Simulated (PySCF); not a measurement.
**NaAt at other levels of theory**

Starting from one script, swap the method and compare what comes out for NaAt.

Computed with PySCF 2.14.0. Level: each script names its method and basis.

5 further runs of the same task are left out: 1 for a known fault of the program, 4 that didn't finish.

**1. Where the work starts**

NaAt: 2 atoms, charge 0, spin multiplicity 1.

Bond lengths: Na1–At2 3.208 Å.

**2. The base run**

The input, input.py:

```python
from pyscf import gto, dft

mol = gto.M(
    atom='Na 0 0 0; At 0 0 3.208',
    basis='def2-svpd',
    ecp={'At': 'def2-svpd'},
    charge=0,
    spin=0,
    verbose=4,
)
mf = dft.RKS(mol, xc='pw91')
mf.kernel()
mf.dip_moment()
print('orbital energies (hartree):', mf.mo_energy[..., max(0, mol.nelec[1]-3):mol.nelec[0]+3].round(4))
```

Command:

```console
$ OMP_NUM_THREADS=1 python input.py
```

Output (excerpt; [...] marks lines left out):

```text
[lines on the frontier levels of each cycle are left out]
PySCF version 2.14.0

[INPUT] verbose = 4
[INPUT] num. atoms = 2
[INPUT] num. electrons = 36
[INPUT] charge = 0
[INPUT] spin (= nelec alpha-beta = 2S) = 0
[INPUT] symmetry False subgroup None
[INPUT] Mole.unit = angstrom
[INPUT] Symbol           X                Y                Z      unit          X                Y                Z       unit  Magmom
[INPUT]  1 Na     0.000000000000   0.000000000000   0.000000000000 AA    0.000000000000   0.000000000000   0.000000000000 Bohr   0.0
[INPUT]  2 At     0.000000000000   0.000000000000   3.208000000000 AA    0.000000000000   0.000000000000   6.062241407605 Bohr   0.0

nuclear repulsion = 45.3627596642768
number of shells = 21
number of NR pGTOs = 106
number of NR cGTOs = 53
basis = def2-svpd
ecp = {'At': 'def2-svpd'}

******** <class 'pyscf.dft.rks.RKS'> ********
method = RKS
initial guess = minao
damping factor = 0
level_shift factor = 0
DIIS = <class 'pyscf.scf.diis.CDIIS'>
diis_start_cycle = 1
diis_space = 8
diis_damp = 0
SCF conv_tol = 1e-09
SCF conv_tol_grad = None
SCF max_cycles = 50
direct_scf = True
direct_scf_tol = 1e-13
XC library pyscf.dft.libxc version 7.0.0
    S. Lehtola, C. Steigemann, M. J.T. Oliveira, and M. A.L. Marques.,  SoftwareX 7, 1–5 (2018)
XC functionals = pw91
    J. P. Perdew. In P. Ziesche and H. Eschrig, editors, Proceedings of the 75. WE-Heraeus-Seminar and 21st Annual International Symposium on Electronic Structure of Solids, 11. Berlin, 1991. Akademie Verlag.
    J. P. Perdew, J. A. Chevary, S. H. Vosko, K. A. Jackson, M. R. Pederson, D. J. Singh, and C. Fiolhais.,  Phys. Rev. B 46, 6671 (1992)
    J. P. Perdew, J. A. Chevary, S. H. Vosko, K. A. Jackson, M. R. Pederson, D. J. Singh, and C. Fiolhais.,  Phys. Rev. B 48, 4978 (1993)
    J. P. Perdew. In P. Ziesche and H. Eschrig, editors, Proceedings of the 75. WE-Heraeus-Seminar and 21st Annual International Symposium on Electronic Structure of Solids, 11. Berlin, 1991. Akademie Verlag.
    J. P. Perdew, J. A. Chevary, S. H. Vosko, K. A. Jackson, M. R. Pederson, D. J. Singh, and C. Fiolhais.,  Phys. Rev. B 46, 6671 (1992)
    J. P. Perdew, J. A. Chevary, S. H. Vosko, K. A. Jackson, M. R. Pederson, D. J. Singh, and C. Fiolhais.,  Phys. Rev. B 48, 4978 (1993)
radial grids:
    Treutler-Ahlrichs [JCP 102, 346 (1995); DOI:10.1063/1.469408] (M4) radial grids

becke partition: Becke, JCP 88, 2547 (1988); DOI:10.1063/1.454033
pruning grids: <function nwchem_prune>
grids dens level: 3
symmetrized grids: False
atomic radii adjust function: <function treutler_atomic_radii_adjust>
small_rho_cutoff = 0
Set gradient conv threshold to 3.16228e-05
Initial guess from minao.
tot grids = 42112
init E= -392.620322128914
cycle= 1 E= -423.444387452724  delta_E= -30.8  |g|= 2.46  |ddm|=   13
cycle= 2 E= -419.27964862818  delta_E= 4.16  |g|= 3.13  |ddm|= 9.51
cycle= 3 E= -424.689048519931  delta_E= -5.41  |g|= 0.565  |ddm|= 5.69
cycle= 4 E= -424.693138332745  delta_E= -0.00409  |g|= 0.606  |ddm|= 2.74
cycle= 5 E= -424.874281444439  delta_E= -0.181  |g|= 0.0634  |ddm|= 1.44
cycle= 6 E= -424.875020086053  delta_E= -0.000739  |g|= 0.0378  |ddm|= 0.199
cycle= 7 E= -424.875826506574  delta_E= -0.000806  |g|= 0.00428  |ddm|= 0.084
cycle= 8 E= -424.87583611885  delta_E= -9.61e-06  |g|= 0.000589  |ddm|= 0.0131
cycle= 9 E= -424.875836449696  delta_E= -3.31e-07  |g|= 0.000167  |ddm|= 0.0033
cycle= 10 E= -424.875836472208  delta_E= -2.25e-08  |g|= 1.28e-05  |ddm|= 0.000696
cycle= 11 E= -424.875836472353  delta_E= -1.44e-10  |g|= 6.68e-07  |ddm|= 5.13e-05
Extra cycle  E= -424.875836472352  delta_E= 6.82e-13  |g|= 1.1e-06  |ddm|= 3.73e-06
converged SCF energy = -424.875836472352
Dipole moment(X, Y, Z, Debye):  0.00000,  0.00000, -9.87814
orbital energies (hartree): [-0.1909 -0.1662 -0.1662 -0.1049 -0.0252 -0.0252]
```

Wall time 2.4 s (1 thread of Arm Neoverse V1, shared host); peak memory 0.2 GiB.

It gives: E(SCF) = -424.875836 Eh, 11 cycles, μ = 9.88 D.

The bond length is a typed value, not an optimised one.

**3. TDA**

Variant 1 changes step after the SCF: none → tda; number of roots: none → 6.

Edit input.py of step 2 so:

```diff
@@ -1,2 +1,2 @@
-from pyscf import gto, dft
+from pyscf import gto, dft, tdscf
 
@@ -12,2 +12,6 @@
 mf.kernel()
+td = tdscf.TDA(mf)
+td.nstates = 6
+td.kernel()
+td.analyze(verbose=3)
 mf.dip_moment()
```

Command:

```console
$ OMP_NUM_THREADS=1 python input.py
```

Output (excerpt; [...] marks lines left out):

```text
[lines on the frontier levels of each cycle are left out]
[... 55 set-up lines left out, the same as in an earlier log ...]
init E= -392.620322128914
cycle= 1 E= -423.444387452724  delta_E= -30.8  |g|= 2.46  |ddm|=   13
cycle= 2 E= -419.27964862818  delta_E= 4.16  |g|= 3.13  |ddm|= 9.51
cycle= 3 E= -424.689048519931  delta_E= -5.41  |g|= 0.565  |ddm|= 5.69
cycle= 4 E= -424.693138332745  delta_E= -0.00409  |g|= 0.606  |ddm|= 2.74
cycle= 5 E= -424.874281444439  delta_E= -0.181  |g|= 0.0634  |ddm|= 1.44
cycle= 6 E= -424.875020086053  delta_E= -0.000739  |g|= 0.0378  |ddm|= 0.199
cycle= 7 E= -424.875826506574  delta_E= -0.000806  |g|= 0.00428  |ddm|= 0.084
cycle= 8 E= -424.87583611885  delta_E= -9.61e-06  |g|= 0.000589  |ddm|= 0.0131
cycle= 9 E= -424.875836449696  delta_E= -3.31e-07  |g|= 0.000167  |ddm|= 0.0033
cycle= 10 E= -424.875836472208  delta_E= -2.25e-08  |g|= 1.28e-05  |ddm|= 0.000696
cycle= 11 E= -424.875836472353  delta_E= -1.44e-10  |g|= 6.68e-07  |ddm|= 5.13e-05
Extra cycle  E= -424.875836472352  delta_E= 6.82e-13  |g|= 1.1e-06  |ddm|= 3.73e-06
converged SCF energy = -424.875836472352

******** <class 'pyscf.tdscf.rks.TDA'> for <class 'pyscf.dft.rks.RKS'> ********
nstates = 6 singlet
deg_eia_thresh = 1.000e-03
wfnsym = None
conv_tol = 1e-05
eigh lindep = 1e-12
eigh level_shift = 0
eigh max_cycle = 100

Excitation energies (eV)
[1.72405989 1.72405989 3.06088464 3.8272664  3.82727883 3.83737083]

** Singlet excitation energies and oscillator strengths **
Excited State   1:      1.72406 eV    719.14 nm  f=0.0051
Excited State   2:      1.72406 eV    719.14 nm  f=0.0051
Excited State   3:      3.06088 eV    405.06 nm  f=0.2279
Excited State   4:      3.82727 eV    323.95 nm  f=0.0000
Excited State   5:      3.82728 eV    323.95 nm  f=0.0000
Excited State   6:      3.83737 eV    323.10 nm  f=0.0000
Dipole moment(X, Y, Z, Debye):  0.00000,  0.00000, -9.87814
orbital energies (hartree): [-0.1909 -0.1662 -0.1662 -0.1049 -0.0252 -0.0252]
```

It took 8.5 s on 1 thread of Arm Neoverse V1, shared host; peak memory 0.25 GiB.

This run: E(SCF) = -424.875836 Eh (no change), 11 cycles, μ = 9.88 D, excitations 1.72, 1.72, 3.06, 3.83, 3.83 eV.

Spectrum from the printed roots.

```csv
excitation energy (eV),relative intensity
1.72,4
3.06,100
```

**4. B3lyp5**

Variant 2 changes functional: pw91 → b3lyp5.

Edit input.py of step 2 so:

```diff
@@ -10,3 +10,3 @@
 )
-mf = dft.RKS(mol, xc='pw91')
+mf = dft.RKS(mol, xc='b3lyp5')
 mf.kernel()
```

Command:

```console
$ OMP_NUM_THREADS=1 python input.py
```

Output (excerpt; [...] marks lines left out):

```text
[lines on the frontier levels of each cycle are left out]
[... 36 set-up lines left out, the same as in an earlier log ...]
XC functionals = b3lyp5
    P. A. M. Dirac.,  Math. Proc. Cambridge Philos. Soc. 26, 376 (1930)
    F. Bloch.,  Z. Phys. 57, 545 (1929)
    A. D. Becke.,  Phys. Rev. A 38, 3098 (1988)
    C. Lee, W. Yang, and R. G. Parr.,  Phys. Rev. B 37, 785 (1988)
    B. Miehlich, A. Savin, H. Stoll, and H. Preuss.,  Chem. Phys. Lett. 157, 200 (1989)
    S. H. Vosko, L. Wilk, and M. Nusair.,  Can. J. Phys. 58, 1200 (1980)
[... 12 set-up lines left out, the same as in an earlier log ...]
init E= -392.287071339353
cycle= 1 E= -423.454445667845  delta_E= -31.2  |g|= 2.27  |ddm|= 12.7
cycle= 2 E= -419.572077913629  delta_E= 3.88  |g|= 2.66  |ddm|=  8.8
cycle= 3 E= -424.543740729144  delta_E= -4.97  |g|= 0.615  |ddm|= 5.38
cycle= 4 E= -424.71373704363  delta_E= -0.17  |g|= 0.308  |ddm|=  2.1
cycle= 5 E= -424.748146947934  delta_E= -0.0344  |g|= 0.084  |ddm|=  0.5
cycle= 6 E= -424.750653196856  delta_E= -0.00251  |g|= 0.0208  |ddm|= 0.145
cycle= 7 E= -424.750877240539  delta_E= -0.000224  |g|= 0.00389  |ddm|= 0.0637
cycle= 8 E= -424.750885924738  delta_E= -8.68e-06  |g|= 0.000184  |ddm|= 0.0107
cycle= 9 E= -424.750885965992  delta_E= -4.13e-08  |g|= 2.53e-05  |ddm|= 0.000937
cycle= 10 E= -424.750885966518  delta_E= -5.27e-10  |g|= 2.28e-06  |ddm|= 8.43e-05
Extra cycle  E= -424.750885966519  delta_E= -3.41e-13  |g|= 2.57e-06  |ddm|= 1.18e-05
converged SCF energy = -424.750885966519
Dipole moment(X, Y, Z, Debye): -0.00000,  0.00000, -10.25526
orbital energies (hartree): [-0.2105 -0.1881 -0.1881 -0.0887 -0.0142 -0.0142]
```

It took 2.3 s on 1 thread of Arm Neoverse V1, shared host.

This run: E(SCF) = -424.750886 Eh, 10 cycles, μ = 10.26 D.

**5. Wb97**

Variant 3 changes functional: pw91 → wb97.

Edit input.py of step 2 so:

```diff
@@ -10,3 +10,3 @@
 )
-mf = dft.RKS(mol, xc='pw91')
+mf = dft.RKS(mol, xc='wb97')
 mf.kernel()
```

Command:

```console
$ OMP_NUM_THREADS=1 python input.py
```

Output (excerpt; [...] marks lines left out):

```text
[lines on the frontier levels of each cycle are left out]
[... 36 set-up lines left out, the same as in an earlier log ...]
XC functionals = wb97
    J.-D. Chai and M. Head-Gordon.,  J. Chem. Phys. 128, 084106 (2008)
[... 12 set-up lines left out, the same as in an earlier log ...]
init E= -392.148856735851
cycle= 1 E= -423.823494278126  delta_E= -31.7  |g|= 1.91  |ddm|= 12.2

cycle= 2 E= -423.010163361106  delta_E= 0.813  |g|= 1.89  |ddm|= 7.06
cycle= 3 E= -424.739128756591  delta_E= -1.73  |g|= 0.38  |ddm|= 3.88
cycle= 4 E= -424.812843997661  delta_E= -0.0737  |g|= 0.065  |ddm|= 0.952
cycle= 5 E= -424.81506020147  delta_E= -0.00222  |g|= 0.0208  |ddm|= 0.252
cycle= 6 E= -424.815260131167  delta_E= -0.0002  |g|= 0.00602  |ddm|= 0.0648
cycle= 7 E= -424.815291088346  delta_E= -3.1e-05  |g|= 0.0013  |ddm|= 0.0199
cycle= 8 E= -424.815294519377  delta_E= -3.43e-06  |g|= 0.000245  |ddm|= 0.00676
cycle= 9 E= -424.815294626088  delta_E= -1.07e-07  |g|= 4.74e-05  |ddm|= 0.00142
cycle= 10 E= -424.81529462947  delta_E= -3.38e-09  |g|= 9.02e-06  |ddm|= 0.000249
cycle= 11 E= -424.815294629604  delta_E= -1.33e-10  |g|= 1.82e-06  |ddm|= 5.16e-05
Extra cycle  E= -424.815294629609  delta_E= -5.23e-12  |g|= 8.94e-07  |ddm|= 7.79e-06
converged SCF energy = -424.815294629609
Dipole moment(X, Y, Z, Debye):  0.00000,  0.00000, -11.20686
orbital energies (hartree): [-0.294  -0.2754 -0.2754 -0.0229  0.0268  0.0268]
```

It took 3.7 s on 1 thread of Arm Neoverse V1, shared host.

Outcome: E(SCF) = -424.815295 Eh, 11 cycles, μ = 11.21 D.

**6. MP2 (RHF)**

Variant 4 changes step after the SCF: none → mp2; SCF type: RKS → RHF; functional: pw91 → none (Hartree–Fock); frozen orbitals: none → 5.

Edit input.py of step 2 so:

```diff
@@ -1,2 +1,2 @@
-from pyscf import gto, dft
+from pyscf import gto, scf, mp
 
@@ -10,4 +10,5 @@
 )
-mf = dft.RKS(mol, xc='pw91')
+mf = scf.RHF(mol)
 mf.kernel()
+mp.MP2(mf, frozen=5).kernel()
 mf.dip_moment()
```

Command:

```console
$ OMP_NUM_THREADS=1 python input.py
```

Output (excerpt; [...] marks lines left out):

```text
[lines on the frontier levels of each cycle are left out]
[... 20 set-up lines left out, the same as in an earlier log ...]
******** <class 'pyscf.scf.hf.RHF'> ********
method = RHF
[... 14 set-up lines left out, the same as in an earlier log ...]
init E= -389.936409303201
cycle= 1 E= -422.371206530938  delta_E= -32.4  |g|= 1.85  |ddm|=   12
cycle= 2 E= -422.733559586806  delta_E= -0.362  |g|= 1.18  |ddm|= 5.54
cycle= 3 E= -423.20708843271  delta_E= -0.474  |g|= 0.188  |ddm|= 1.93
cycle= 4 E= -423.222052042653  delta_E= -0.015  |g|= 0.029  |ddm|= 0.448
cycle= 5 E= -423.222704362724  delta_E= -0.000652  |g|= 0.00789  |ddm|= 0.0962
cycle= 6 E= -423.222768504762  delta_E= -6.41e-05  |g|= 0.00175  |ddm|= 0.0263
cycle= 7 E= -423.222775202407  delta_E= -6.7e-06  |g|= 0.000539  |ddm|= 0.00902
cycle= 8 E= -423.222775735165  delta_E= -5.33e-07  |g|= 0.00012  |ddm|= 0.00283
cycle= 9 E= -423.222775764818  delta_E= -2.97e-08  |g|= 3.26e-05  |ddm|= 0.000711
cycle= 10 E= -423.222775766264  delta_E= -1.45e-09  |g|= 5e-06  |ddm|= 0.000139
cycle= 11 E= -423.222775766302  delta_E= -3.87e-11  |g|= 9.92e-07  |ddm|= 2.16e-05
Extra cycle  E= -423.222775766304  delta_E= -1.59e-12  |g|= 4.2e-07  |ddm|= 2.84e-06
converged SCF energy = -423.222775766304

******** <class 'pyscf.mp.mp2.RMP2'> ********
nocc = 13, nmo = 48
frozen orbitals 5
E(RMP2) = -423.344918389714  E_corr = -0.12214262340995
E(SCS-RMP2) = -423.33523605384  E_corr = -0.112460287536628
E_corr(same-spin) = -0.0393586852561294
E_corr(oppo-spin) = -0.0827839381538209
Dipole moment(X, Y, Z, Debye): -0.00000, -0.00000, -11.43965
orbital energies (hartree): [-0.2925 -0.275  -0.275  -0.0297  0.0197  0.0197]
```

Wall time 1 s (1 thread of Arm Neoverse V1, shared host).

Result: E(SCF) = -423.222776 Eh, 11 cycles, E(MP2) − E(SCF) = -0.12214 Eh, μ = 11.44 D (of the SCF density).

**7. Side by side**

| run | E(SCF) (hartree) | from base (eV) | cycles | gap (eV) | SCF dipole (D) | after the SCF |
| --- | --- | --- | --- | --- | --- | --- |
| base | -424.875836 | 0 | 11 | 1.67 | 9.88 | n/a |
| TDA | -424.875836 | 0.0000 | 11 | 1.67 | 9.88 | lowest root found 1.72 eV |
| b3lyp5 | -424.750886 | not comparable | 10 | 2.70 | 10.26 | n/a |
| wb97 | -424.815295 | not comparable | 11 | 6.87 | 11.21 | n/a |
| MP2 (RHF) | -423.222776 | not comparable | 11 | 6.67 | 11.44 | MP2 correlation -3.324 eV, core frozen |

Wall time on 1 thread of Arm Neoverse V1, shared host, start-up included: base 2.4 s; TDA 8.5 s; b3lyp5 2.3 s; wb97 3.7 s; MP2 (RHF) 1 s.

In words: The gap between the frontier levels is 1.7 eV with pw91 (0 % exact exchange) and 2.7 eV with b3lyp5 (20 %): exact exchange opens it. A lower total energy from another functional means nothing by itself. The dearest run is “TDA”, at 8.5 s against 2.4 s.
